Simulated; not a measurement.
# TeAs (Fm-3m): a series of runs

Runs on TeAs. Level: PBEsol. Tasks: phonons, elastic constants, density of states.

All numbers are computed with an electronic-structure code; they aren't measurements. Logs are shortened: lines on timing, memory, paths and dates and some standing lists are left out, and cuts for length are marked.

### 1 The crystal as given

The structure is cubic, space group Fm-3m (No. 225). Conventional cell: a = 5.935 Å, b = 5.935 Å, c = 5.935 Å, α = 90.00°, β = 90.00°, γ = 90.00°. Around Te (site symmetry m-3m) lie 6 As at 2.97 Å. As (site symmetry m-3m) is surrounded by 6 Te at 2.97 Å.

The cell comes from a database or a generator and needn't be the stable form of this composition.

### 2 Phonons, PBEsol

The input, input.yaml:

```yaml
crystal:
  lattice:
    - [0.0, 2.967667, 2.967667]
    - [2.967667, 0.0, 2.967667]
    - [2.967667, 2.967667, 0.0]
  atoms:
    - { symbol: Te, position: [0.5, 0.5, 0.5] }
    - { symbol: As, position: [0.0, 0.0, 0.0] }
hamiltonian:
  xc: pbesol
  pseudopotentials: { kind: paw }
kpoints:
  mp_grid: { grid: [8, 8, 8] }
scf:
  occupations: { method: fermi_dirac, width: 0.05 }
phonons:
  method: dfpt
  qmesh: [2, 2, 2]
  temperatures: { t_max: 1000, t_step: 100 }
  qpath:
    path:
      - [[0.0, 0.0, 0.0], [0.5, 0.0, 0.5], [0.5, 0.25, 0.75], [0.375, 0.375, 0.75], [0.0, 0.0, 0.0], [0.5, 0.5, 0.5], [0.625, 0.25, 0.625], [0.5, 0.25, 0.75], [0.5, 0.5, 0.5], [0.375, 0.375, 0.75]]
      - [[0.625, 0.25, 0.625], [0.5, 0.0, 0.5]]
    npoints: 8
```

Potentials or basis: built-in PAW.

Run with:

```console
$ dft run input.yaml --threads 2 --pin off --max-ram 5632MiB --backend cpu --events-out ev --progress --plain --runs-dir out
```

What it wrote:

```text
Warning: RAYON_NUM_THREADS=2 ignored (pool sized by the plan → 2); use --threads N
Engine: dft, aarch64-unknown-linux-gnu
Pseudopotentials: kind: paw
Pseudopotential: Te, paw, valence charge 16, recommended cutoff 420 eV (normal), Te.paw
Pseudopotential: As, paw, valence charge 15, recommended cutoff 420 eV (normal), As.paw
Functional definition: PBEsol
  exchange = pbesol_x
  correlation = pbesol_c
Crystal: 2 atoms, lattice volume = 52.273 Å³
Basis set: ecut = 420 eV, 965 PW (Γ), exchange–correlation on 60×60×60 points (8 copies of the dense FFT grid, shifted against one another)
Bands: 20, of which v1, the nominal top of the filled ones, is band 16 counted from 1 (15 counted from 0)
Symmetry: 48 space group operations
k-points: 29 of 512
Non-local potential: Te, projectors of the file, l = 0: 2, l = 1: 2, l = 2: 2, l = 3: 2
Non-local potential: As, projectors of the file, l = 0: 2, l = 1: 2, l = 2: 3, l = 3: 1
PAW form: soft (Blöchl's): semilocal exchange-correlation on the pseudo side does not see the compensation charge
PAW frozen core: Te, regenerated for the run's functional, and the local potential with it (the file was generated under x = pbe(κ = 0.804, μ = 0.2195149727645171), c = pbe(β = 0.06672455060314922))
PAW frozen core: As, regenerated for the run's functional, and the local potential with it (the file was generated under x = pbe(κ = 0.804, μ = 0.2195149727645171), c = pbe(β = 0.06672455060314922))
PAW one-centre angular grid: Te, 590 points (default); XC on 64 Gauss nodes
PAW one-centre angular grid: As, 590 points (default); XC on 64 Gauss nodes
Initial density: superposition of atomic densities (neutral atoms: chi_scale 0, normalization atom), corrected by the library's trained network
Initial wavefunctions: pseudopotential atomic-orbital guess
Functional: x = pbesol(κ = 0.804, μ = 0.12345679012345678), c = pbesol(β = 0.046)
SCF iter   1: F=—  HF=-11714.386483 eV  |F-HF|=—  |Δ(HF+E_count)|=         —  Δρ=2.41e-3  dr2=5.23e-3  ethr=1.77e-3  ⟨swp⟩=5.8  Hψ=2800  notcnv=0
preconditioner: auto → none  [insulator: Δε(μ)=0.219 eV  Ē_g=10.052 eV  σ=0.050 eV  W_gap=0.71  n_scr=14 (ndim 8)  ℏωp=17.0 eV  f_vac=0.009  D(μ)=0.99/eV (n_scr^D=8)  ε∞_Penn≈3.9]
SCF iter   2: F=—  HF=-11714.384212 eV  |F-HF|=—  |Δ(HF+E_count)|=   2.27e-3  Δρ=1.20e-3  dr2=1.26e-3  ethr=1.69e-5  ⟨swp⟩=1.9  Hψ=967  notcnv=0  defer=3
SCF iter   3: F=—  HF=-11714.383970 eV  |F-HF|=—  |Δ(HF+E_count)|=   2.42e-4  Δρ=1.57e-4  dr2=1.05e-5  ethr=4.07e-6  ⟨swp⟩=2.2  Hψ=778  notcnv=0  defer=3
SCF iter   4: F=—  HF=-11714.383976 eV  |F-HF|=—  |Δ(HF+E_count)|=   5.46e-6  Δρ=8.24e-5  dr2=3.90e-6  ethr=3.37e-8  ⟨swp⟩=2.0  Hψ=1025  notcnv=0  defer=3
SCF iter   5: F=—  HF=-11714.383970 eV  |F-HF|=—  |Δ(HF+E_count)|=   5.78e-6  Δρ=2.18e-5  dr2=2.86e-7  ethr=1.26e-8  ⟨swp⟩=2.0  Hψ=1021  notcnv=0  defer=3
SCF iter   6: F=—  HF=-11714.383970 eV  |F-HF|=—  |Δ(HF+E_count)|=   3.77e-7  Δρ=5.64e-6  dr2=1.54e-8  ethr=9.22e-10  ⟨swp⟩=2.0  Hψ=1019  notcnv=0  defer=3
SCF iter   7: F=—  HF=-11714.383970 eV  |F-HF|=—  |Δ(HF+E_count)|=   1.71e-8  Δρ=4.73e-7  dr2=1.13e-10  ethr=4.98e-11  ⟨swp⟩=2.0  Hψ=1022  notcnv=0  defer=3
SCF iter   8: F=-11714.383970 eV  HF=-11714.383970 eV  |F-HF|=0.00e0  |Δ(HF+E_count)|=  1.82e-11  Δρ=3.83e-8  dr2=7.32e-13  ethr=1.00e-12  ⟨swp⟩=7.9  Hψ=2980  notcnv=0
SCF 1 converged in 8 iterations: F = -11714.383970 eV  dr2 = 7.32e-13
phonons: the bands overlap, so this run is a metal and interpolates without the dipole-dipole term. If the crystal is really an insulator or semiconductor, its LO-TO splitting is missing
NSCF: frozen V_eff on 29 k-points
WARN: eigensolver did not converge in 2 slots of this pass, the one above among them; of largest residual over every band (k=12): 1 band(s) unlocked (lowest unlocked band 19, counted from 0; max residual 1.24e-3 eV among the unlocked bands, 1.24e-3 eV over every band); of lowest unlocked band (k=12): band 19
NSCF: frozen V_eff on 59 k-points
DFPT response loops at q = (0, 0, 0) (fractional): preconditioner auto → Kerker (q_TF=auto, 2.501 Å⁻¹) (partly filled bands, converged f_vac=0.005); β = 1.00, the filter's whole step (`scf.mixing.beta` (0.50) is not read by the response loops under this deck's `scf.mixing.preconditioner`; to damp them name `kerker` or `kerker_dos`, under which they read `scf.mixing.beta`, and type it under 1.00, their step now; both keys bind the ground state too); Broyden in place of MSR1
NSCF: frozen V_eff on 300 k-points
DFPT response loops at q = (0, 0, -0.5) (fractional): mixed as the last ones told, above
NSCF: frozen V_eff on 190 k-points
DFPT response loops at q = (0, -0.5, -0.5) (fractional): mixed as the last ones told, above
SCF converged after 8 iterations
Free energy (F): -11714.383970 eV
Harris-Foulkes:  -11714.383970 eV  (|F-HF|=0.00e0)
Internal energy: -11714.375806 eV  (E = F + TS)
E sigma→0 (E₀):  -11714.379888 eV
Entropy (-TS):   -0.008163 eV (-4.082 meV/atom)
Fermi energy:    10.212528 eV
--- Per-component energies (eV) ---
  E_band       = -481.771648
  E_kinetic    = 282.066782
  E_local      = -2809.217592  (includes V_loc(G=0)·N_el)
  E_nonlocal   = -976.908508
  E_hartree    = 1676.071265
  E_xc         = -201.776030
  E_vxc        = -182.934645  (∫ρ·V_xc dr)
  E_paw        = -6376.294441  (= ΣΔE_a)
  E_vpaw       = -146.919954  (= ΣTr[D̂ρ^β])
  E_aug_tail   = -0.000207  (compensation charges beyond the density's cutoff)
  E_ewald      = -3309.658319
  E_core_change = 1.341244  (= ΣΔE_core)
  E_smearing   = -0.008163  (= −TS)
  E_closure    = -0.000000  (closes the sum)
  Σ components = -11714.383970   (vs F -11714.383970, Δ=0.00e0)
--- Band table (eV; the first three rows and the last of 29) ---
  k-point 0: bands = ["-27.1252", "-27.1252", "-27.1252", "-27.1240", "-27.1240", "-25.7700", "-25.7700", "-25.7700", "-25.7693", "-25.7693", "-3.9409", "3.2240", "7.7145", "7.7145", "7.7145", "12.5904", "12.5904", "12.5904", "15.2411", "15.2411"]
  k-point 1: bands = ["-27.1250", "-27.1250", "-27.1250", "-27.1237", "-27.1237", "-25.7701", "-25.7700", "-25.7700", "-25.7697", "-25.7697", "-3.7705", "2.6827", "7.7522", "7.7522", "7.9523", "11.9490", "11.9490", "12.0576", "15.1517", "15.5883"]
  k-point 2: bands = ["-27.1247", "-27.1246", "-27.1246", "-27.1228", "-27.1228", "-25.7706", "-25.7706", "-25.7701", "-25.7699", "-25.7699", "-3.2657", "1.4556", "7.8978", "7.8978", "8.3601", "10.7798", "10.7798", "11.0536", "15.6062", "16.5916"]
  k-point 28: bands = ["-27.1241", "-27.1241", "-27.1235", "-27.1222", "-27.1221", "-25.7714", "-25.7709", "-25.7700", "-25.7700", "-25.7695", "-1.0661", "-0.4371", "4.6481", "4.6481", "9.1466", "9.6757", "15.0084", "15.0084", "15.6478", "15.6478"]
--- Phonons (Γ-DFPT): 2 representative perturbations + reference (Σ response iterations 6) ---
  ASR residual: 9.651e-5 → 0.000e0 eV/Å²; symmetrization residual: 1.408e-5 eV/Å²
  ASR residual per site (eV/Å²): 9.65e-5 8.27e-6
  Γ frequencies (cm⁻¹): 0.00 0.00 0.00 140.46 140.46 140.46
--- Phonons (arbitrary-q DFPT): 3 irreducible q on the 2×2×2 mesh ---
  q = [0.0000, 0.0000, 0.0000] (star 1, of the zone-centre solve; hermiticity 8.22e-6, symmetrization 5.33e-12): -0.00 0.00 0.00 140.46 140.46 140.46
  q = [0.0000, 0.0000, -0.5000] (star 4, 2 solved perturbations on 150 of 512 k-point pairs; hermiticity 2.30e-13, symmetrization 1.08e-11): 95.82 95.82 113.45 113.45 125.09 149.39
  q = [0.0000, -0.5000, -0.5000] (star 3, 4 solved perturbations in 308 linear systems a pass and spin channel, the states on 95 of 512 k-point pairs; hermiticity 1.18e-5, symmetrization 3.20e-12): 39.41 39.41 64.58 64.58 75.77 91.48
  sum rule: each row above includes the acoustic sum rule's correction from the zone centre's row sums; it moved no ω² by more than (0.45 cm⁻¹)²
  mesh force constants: q→R imaginary residual 2.89e-18; ASR residual 9.651e-5 → 0.000e0 eV/Å²; symmetrization residual 4.441e-15 eV/Å²
  interpolated dispersion: 82 rows × 6 modes
  density of states and harmonic sums: on the 18×18×18 q-mesh, interpolated from the force constants of a 2×2×2 supercell (no non-analytic term)
  largest difference from the sums on the solved wave vectors: F 4.86e-2 eV, S 8.08e-5 and C_V 3.23e-5 eV/K
  zero-point energy: 0.035505 eV/cell   skipped modes (ω ≤ 0): 3   left out of the sums: 8.57e-5 of the cell's modes: C_V's classical limit lies that fraction below 3 k_B per atom; for a crystal, a wire or a layer, F and S can be off by more, and a phonons.interpolated_qmesh denser along its periods is the remedy for the sampling
```

phdos.tsv:

```text
# omega_inv_cm	omega_thz	g_bin_mean(omega)[modes/inv_cm]
# format = dft-phdos/2
# interpolated_qmesh = 18 18 18
# force_constants_supercell = 2 2 2
# lo_to_splitting: not included (the non-analytic LO-TO correction is not applied to the interpolated dynamical matrix; polar crystals: no LO-TO splitting at GAMMA, and LO and other optical branches, acoustic branches and sound speeds, and with them the density of states and the thermodynamics, can be off between the wave vectors that the force constants were sampled on, most near GAMMA; a larger extent of the force constants narrows that region and is not shown to mend the acoustic slopes)
# g_bin_mean(omega): the modes in a bin one row spacing wide, centred on omega, divided by that spacing. A flat band (one whose frequency is the same at every q-point) is counted whole in the row whose bin holds it (on the edge of two bins, in the lower row). The modes of the run's own cell are the sum of g_bin_mean times the row spacing in inv_cm (a plain sum, not the trapezoid rule); for a one-atom cell on a GAMMA-only q-mesh every row is zero, so that sum is 0, not 3
0.000000	0.000000	3.697646e-9
0.298774	0.008957	9.613879e-8
0.597548	0.017914	3.623693e-7
0.896321	0.026871	8.060868e-7
1.195095	0.035828	1.427291e-6
1.493869	0.044785	2.225983e-6
[... 493 lines left out ...]
149.088141	4.469550	5.742680e-4
149.386915	4.478507	2.285293e-5
```

Wall time 50 s (2 threads of Arm Neoverse V1, shared host); peak memory 0.7 GiB.

What came out:

```yaml
Free_energy: -11714.3840 eV
Band_gap_on_the_k_mesh: none (metal or under the smearing width)
Highest_phonon_frequency: 149 cm⁻¹
```

Phonon frequencies in cm⁻¹ (negative: imaginary):
```csv
q point,frequencies
"(0.000, 0.000, 0.000)",0 0 0 140 140 140
"(0.000, 0.000, -0.500)",96 96 113 113 125 149
"(0.000, -0.500, -0.500)",39 39 65 65 76 91
```

Caveat: the q mesh is small, so phonon branches between its points and thermal values are rough; the PAW data sets come from PBE, with cores solved anew for the run's functional, which leaves a small shift of forces and pressure; some levels weren't fully converged.

### 3 Elastic constants, PBEsol

The input, input.yaml:

```yaml
crystal:
  lattice:
    - [0.0, 2.967667, 2.967667]
    - [2.967667, 0.0, 2.967667]
    - [2.967667, 2.967667, 0.0]
  atoms:
    - { symbol: Te, position: [0.5, 0.5, 0.5] }
    - { symbol: As, position: [0.0, 0.0, 0.0] }
hamiltonian:
  xc: pbesol
  pseudopotentials: { kind: paw }
kpoints:
  mp_grid: { grid: [8, 8, 8] }
scf:
  occupations: { method: fermi_dirac, width: 0.05 }
output:
  forces: true
  stress: true
elastic:
  mode: relaxed_ion
  stencil: two_point
```

Potentials or basis: built-in PAW.

Run with:

```console
$ dft run input.yaml --threads 2 --pin off --max-ram 5632MiB --backend cpu --events-out ev --progress --plain --runs-dir out
```

Run time: 10 s. Hardware: 2 threads of Arm Neoverse V1, shared host; peak memory 0.41 GiB.

The run converged. Its results:

```
Free energy                     : -11714.3840 eV
Pressure                        : -2.8 GPa
Band gap on the k mesh          : none (metal or under the smearing width)
Elastic constants C11, C12, C44 : 137, 21, 7 GPa
Voigt bulk modulus              : 59 GPa
```

Levels at points of the mesh, in eV from the Fermi level:
| k point | band 13 | band 14 | band 15 | band 16 | band 17 | band 18 |
| --- | --- | --- | --- | --- | --- | --- |
| (0.00, 0.00, 0.00) | -2.50 | -2.50 | -2.50 | 2.38 | 2.38 | 2.38 |
| (0.00, 0.00, -0.50) | -1.62 | -1.62 | -1.25 | -1.15 | -1.15 | -0.51 |
| (0.00, -0.50, -0.50) | -6.39 | -4.35 | -4.35 | 2.19 | 4.11 | 4.11 |

Elastic tensor in Voigt notation (GPa, in the Cartesian axes of the cell as first typed):
```
137  21  21   0   0   0
 21 137  21   0   0   0
 21  21 137   0   0   0
  0   0   0   7   0   0
  0   0   0   0   7   0
  0   0   0   0   0   7
```

Caveat: elastic constants of metals need much finer meshes, so these are rough; the PAW data sets come from PBE, with cores solved anew for the run's functional, which leaves a small shift of forces and pressure.

### 4 Density of states, PBEsol

input.yaml, as its differences from that of step 3:

```diff
@@ -15,2 +15,3 @@
   occupations: { method: fermi_dirac, width: 0.05 }
+  n_extra_bands: 6
 output:
@@ -18,4 +19,7 @@
   stress: true
-elastic:
-  mode: relaxed_ion
-  stencil: two_point
+  eigenvalues: true
+  dos: { projected: false, de: 0.05, nscf_kmesh: { grid: [12, 12, 12] } }
+  write_density: true
+  write_potential: true
+  elf: true
+  volumetric_format: npy
```

Run with:

```console
$ dft run input.yaml --threads 2 --pin off --max-ram 5632MiB --backend cpu --events-out ev --progress --plain --runs-dir out
```

Wall time 2.5 s (2 threads of Arm Neoverse V1, shared host); peak memory 0.33 GiB.

It converged, with:

| Quantity | Value |
| --- | --- |
| Free energy | -11714.3840 eV |
| Pressure | -2.8 GPa |
| Band gap on the k mesh | none (metal or under the smearing width) |
| Density of states at the Fermi level | 1.20 states/eV per cell |

Levels at points of the mesh, in eV from the Fermi level:
| k point | band 11 | band 12 | band 13 | band 14 | band 15 | band 16 | band 17 | band 18 | band 19 | band 20 |
| --- | --- | --- | --- | --- | --- | --- | --- | --- | --- | --- |
| (0.00, 0.00, 0.00) | -14.15 | -6.99 | -2.50 | -2.50 | -2.50 | 2.38 | 2.38 | 2.38 | 5.03 | 5.03 |
| (0.00, 0.00, -0.50) | -11.80 | -11.23 | -1.62 | -1.62 | -1.25 | -1.15 | -1.15 | -0.51 | 8.43 | 8.77 |
| (0.00, -0.50, -0.50) | -11.89 | -9.45 | -6.39 | -4.35 | -4.35 | 2.19 | 4.11 | 4.11 | 5.74 | 9.47 |

States per cell in windows of 0.5 eV (zero at the Fermi level; states under -8 eV left out):
```csv
from (eV),total
-8.0,0.05
-7.5,0.02
-7.0,0.00
-6.5,0.07
-6.0,0.27
-5.5,0.36
-5.0,0.52
-4.5,0.74
-4.0,0.77
-3.5,0.75
-3.0,0.74
-2.5,0.68
-2.0,0.80
-1.5,0.28
-1.0,0.20
-0.5,0.70
0.0,0.56
0.5,0.52
1.0,0.51
1.5,0.53
2.0,0.66
2.5,0.64
3.0,0.76
3.5,0.71
4.0,0.66
4.5,0.54
5.0,0.49
5.5,0.37
6.0,0.35
6.5,0.38
7.0,0.48
7.5,0.47
```

Caveat: the PAW data sets come from PBE, with cores solved anew for the run's functional, which leaves a small shift of forces and pressure. The run has no spin-orbit coupling, so splittings on Te are missing.

### 5 Summary

| task | q mesh | points for each segment of the path | atoms under strain | gap on the mesh (eV) | pressure (GPa) |
| --- | --- | --- | --- | --- | --- |
| phonons | 2 × 2 × 2 | 8 | - | none | - |
| elastic constants | - | - | relaxed | none | -2.8 |
| density of states | - | - | - | none | -2.8 |

Alike in all rows: level PBEsol; potentials or basis built-in PAW; no spin polarisation; cell as given; k mesh 8 × 8 × 8; cutoff (eV) 420; smearing fermi-dirac 0.05 eV.

Every run on the cell as given and a fine mesh finds a metal.

Caveats: the PAW data sets come from PBE, with cores solved anew for the run's functional, which leaves a small shift of forces and pressure; some levels weren't fully converged (some runs); elastic constants of metals need much finer meshes, so these are rough (some runs).

Absolute energies hang on the potentials; compare differences alone.
